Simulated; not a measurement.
**Molecular dynamics of Li2SnP2O7**

The input (input.yaml):

```yaml
accuracy: low
crystal:
  lattice:
    - [5.316005, 0.0, 0.0]
    - [-0.031898, 7.727339, 0.0]
    - [-0.166458, -3.522268, 8.102514]
  atoms:
    - { symbol: Li, position: [0.66052807, 0.2245984, 0.5810718] }
    - { symbol: Li, position: [0.72245288, 0.11498849, 0.98882487] }
    - { symbol: Li, position: [0.28541299, 0.88895631, -0.01925837] }
    - { symbol: Li, position: [0.36135779, 0.83003311, 0.36809639] }
    - { symbol: Sn, position: [0.7321048, 0.73244196, 0.69327547] }
    - { symbol: Sn, position: [0.26212956, 0.28282554, 0.34332362] }
    - { symbol: P, position: [0.80304951, 0.8681499, 0.18332943] }
    - { symbol: P, position: [0.76747369, 0.5612112, 0.29857516] }
    - { symbol: P, position: [0.19347155, 0.41967612, 0.69475964] }
    - { symbol: P, position: [0.24569693, 0.11961419, 0.78143934] }
    - { symbol: O, position: [0.97289451, 0.64172637, 0.43407291] }
    - { symbol: O, position: [0.97320362, 0.07709969, 0.81140977] }
    - { symbol: O, position: [0.7906771, 0.3455656, 0.18097904] }
    - { symbol: O, position: [0.80244215, 0.65036389, 0.15488173] }
    - { symbol: O, position: [0.69404455, 0.88931064, 0.01744832] }
    - { symbol: O, position: [0.60798607, 0.97543703, 0.33094382] }
    - { symbol: O, position: [0.4389564, 0.40734218, 0.60928834] }
    - { symbol: O, position: [0.50276336, 0.61195006, 0.37102087] }
    - { symbol: O, position: [0.38329029, 0.02125553, 0.61115293] }
    - { symbol: O, position: [0.38393386, 0.12250958, 0.9333076] }
    - { symbol: O, position: [0.25064619, 0.35498071, 0.84606102] }
    - { symbol: O, position: [0.11863998, 0.62234306, 0.79271109] }
    - { symbol: O, position: [0.08382832, 0.91151601, 0.19001993] }
    - { symbol: O, position: [0.00780522, 0.29059846, 0.56150499] }
basis:
  ecutwfc: 420.0
kpoints:
  mp_grid: { grid: [2, 1, 1] }
hamiltonian:
  xc: pbe
scf:
  occupations: { method: fermi_dirac, width: 0.05 }
  lower_state_search: "off"
  convergence: { dr2_threshold: 0.1 }
  max_iter: 99
md:
  timestep: 1
  n_steps: 200
  ensemble: nvt_nose_hoover
  temperature: 1560.0
  initial_velocities: maxwell_boltzmann
  seed: 682060
  nose_hoover: { tau: 100.0, chain_length: 3 }
```

Run as:

```bash
$ dft run input.yaml --threads 1 --pin off --max-ram 3072MiB --backend cpu --events-out ev --progress --plain --runs-dir out
```

It goes on from the last frame of an earlier run, with new velocities.

Output, in part (warnings, step lines):

```
WARN: F and its Harris–Foulkes estimate disagree by 1.54e-2 eV at the final density (on a DFT+U run the figure also counts the on-site term, by absolute value) — the energy may not be reliable. Consider tightening scf.convergence.
WARN: F and its Harris–Foulkes estimate disagree by 1.57e-2 eV at the final density (on a DFT+U run the figure also counts the on-site term, by absolute value) — the energy may not be reliable. Consider tightening scf.convergence.
md step     0: t =     0.00 fs  T =  1560.0 K  F+E_penalty+E_count = -23847.67526806 eV  E_kin = 4.637849 eV  conserved = -23843.03741930 eV  (6 SCF iters)
md step     1: t =     1.00 fs  T =  1573.0 K  F+E_penalty+E_count = -23847.71075625 eV  E_kin = 4.676429 eV  conserved = -23843.03432629 eV  (2 SCF iters)
md step     2: t =     2.00 fs  T =  1569.4 K  F+E_penalty+E_count = -23847.69364286 eV  E_kin = 4.665858 eV  conserved = -23843.02777636 eV  (2 SCF iters)
md step     3: t =     3.00 fs  T =  1548.0 K  F+E_penalty+E_count = -23847.62138520 eV  E_kin = 4.602153 eV  conserved = -23843.01921194 eV  (2 SCF iters)
md step     4: t =     4.00 fs  T =  1509.6 K  F+E_penalty+E_count = -23847.49794103 eV  E_kin = 4.487937 eV  conserved = -23843.00998077 eV  (2 SCF iters)
md step     5: t =     5.00 fs  T =  1456.8 K  F+E_penalty+E_count = -23847.33725383 eV  E_kin = 4.330899 eV  conserved = -23843.00635776 eV  (2 SCF iters)
md step     6: t =     6.00 fs  T =  1394.2 K  F+E_penalty+E_count = -23847.15004299 eV  E_kin = 4.145005 eV  conserved = -23843.00512252 eV  (2 SCF iters)
md step     7: t =     7.00 fs  T =  1330.2 K  F+E_penalty+E_count = -23846.95920287 eV  E_kin = 3.954669 eV  conserved = -23843.00478213 eV  (2 SCF iters)
[... lines left out ...]
md step   199: t =   199.00 fs  T =  1921.9 K  F+E_penalty+E_count = -23846.16160501 eV  E_kin = 5.713819 eV  conserved = -23842.71229070 eV  (2 SCF iters)
md step   200: t =   200.00 fs  T =  1970.1 K  F+E_penalty+E_count = -23846.28645261 eV  E_kin = 5.857069 eV  conserved = -23842.70240108 eV  (2 SCF iters)
```

The steps, from the saved trajectory:

| time (fs) | T (K) | potential energy less start (eV) | conserved less start (meV/atom) |
| --- | --- | --- | --- |
| 0.0 | 1560 | 0.000 | 0.00 |
| 6.0 | 1394 | 0.525 | 1.35 |
| 12.0 | 1251 | 0.951 | 1.24 |
| 18.0 | 1502 | 0.215 | 1.25 |
| 24.0 | 1331 | 0.748 | 1.88 |
| 30.0 | 1250 | 1.008 | 2.10 |
| 36.0 | 1505 | 0.279 | 2.52 |
| 42.0 | 1410 | 0.610 | 3.46 |
| 48.0 | 1288 | 0.993 | 3.36 |
| 54.0 | 1160 | 1.412 | 3.71 |
| 60.0 | 993 | 1.945 | 4.00 |
| 66.0 | 1037 | 1.868 | 4.58 |
| 72.0 | 1168 | 1.552 | 5.44 |
| 78.0 | 1141 | 1.709 | 6.06 |
| 84.0 | 1150 | 1.796 | 7.76 |
| 90.0 | 1090 | 2.037 | 7.09 |
| 96.0 | 1158 | 1.925 | 7.25 |
| 102.0 | 1426 | 1.250 | 7.69 |
| 108.0 | 1296 | 1.773 | 8.32 |
| 114.0 | 1264 | 1.993 | 8.51 |
| 120.0 | 1222 | 2.240 | 8.70 |
| 126.0 | 1254 | 2.271 | 8.93 |
| 132.0 | 1276 | 2.358 | 10.20 |
| 138.0 | 1644 | 1.381 | 9.32 |
| 144.0 | 1735 | 1.264 | 9.55 |
| 150.0 | 1532 | 2.001 | 9.94 |
| 156.0 | 1470 | 2.310 | 10.90 |
| 162.0 | 1402 | 2.626 | 11.85 |
| 168.0 | 1375 | 2.787 | 11.98 |
| 174.0 | 1634 | 2.107 | 12.49 |
| 180.0 | 1637 | 2.176 | 12.80 |
| 186.0 | 1459 | 2.795 | 14.04 |
| 192.0 | 1442 | 2.876 | 13.40 |
| 198.0 | 1858 | 1.690 | 13.36 |

The run went to its last step. The conserved energy wandered by up to 15.3 meV per atom (net 14.0 meV per atom), which is poor conservation. A run of 0.2 ps of so small a system gives no equilibrium averages. The SCF threshold is loose, so the forces are noisy. Limits of this set-up: coarse k mesh, low accuracy level.

Mean squared displacements from the first frame to the last, about the centre of mass: Li 0.51 Å², Sn 0.46 Å², P 0.10 Å², O 0.45 Å².

Last frame:

```xyz
24
Lattice="5.3160 0.0000 0.0000 -0.0319 7.7273 0.0000 -0.1665 -3.5223 8.1025" Properties=species:S:1:pos:R:3
Li 3.754 -0.779 5.002
Li 3.993 -2.564 7.425
Li 1.196 6.542 0.205
Li 1.425 5.141 3.781
Sn 4.081 2.933 5.780
Sn 1.204 1.301 2.019
P 3.943 6.163 1.617
P 3.848 3.275 2.304
P 0.967 0.850 5.925
P 1.202 -2.000 6.710
O 4.796 3.155 3.502
O 5.260 -2.391 5.794
O 4.303 2.291 1.269
O 4.240 4.616 1.371
O 3.432 7.001 0.420
O 3.084 6.135 3.033
O 2.317 0.737 5.264
O 2.327 3.322 2.760
O 2.502 -2.415 5.920
O 0.937 -2.458 8.092
O 0.931 -0.467 6.933
O 1.087 2.139 6.799
O 0.042 6.869 1.975
O -0.196 0.953 5.064
```

Time of the run: 6.6 min on 1 thread of Arm Neoverse V1, on a shared host, peak memory 0.57 GiB.
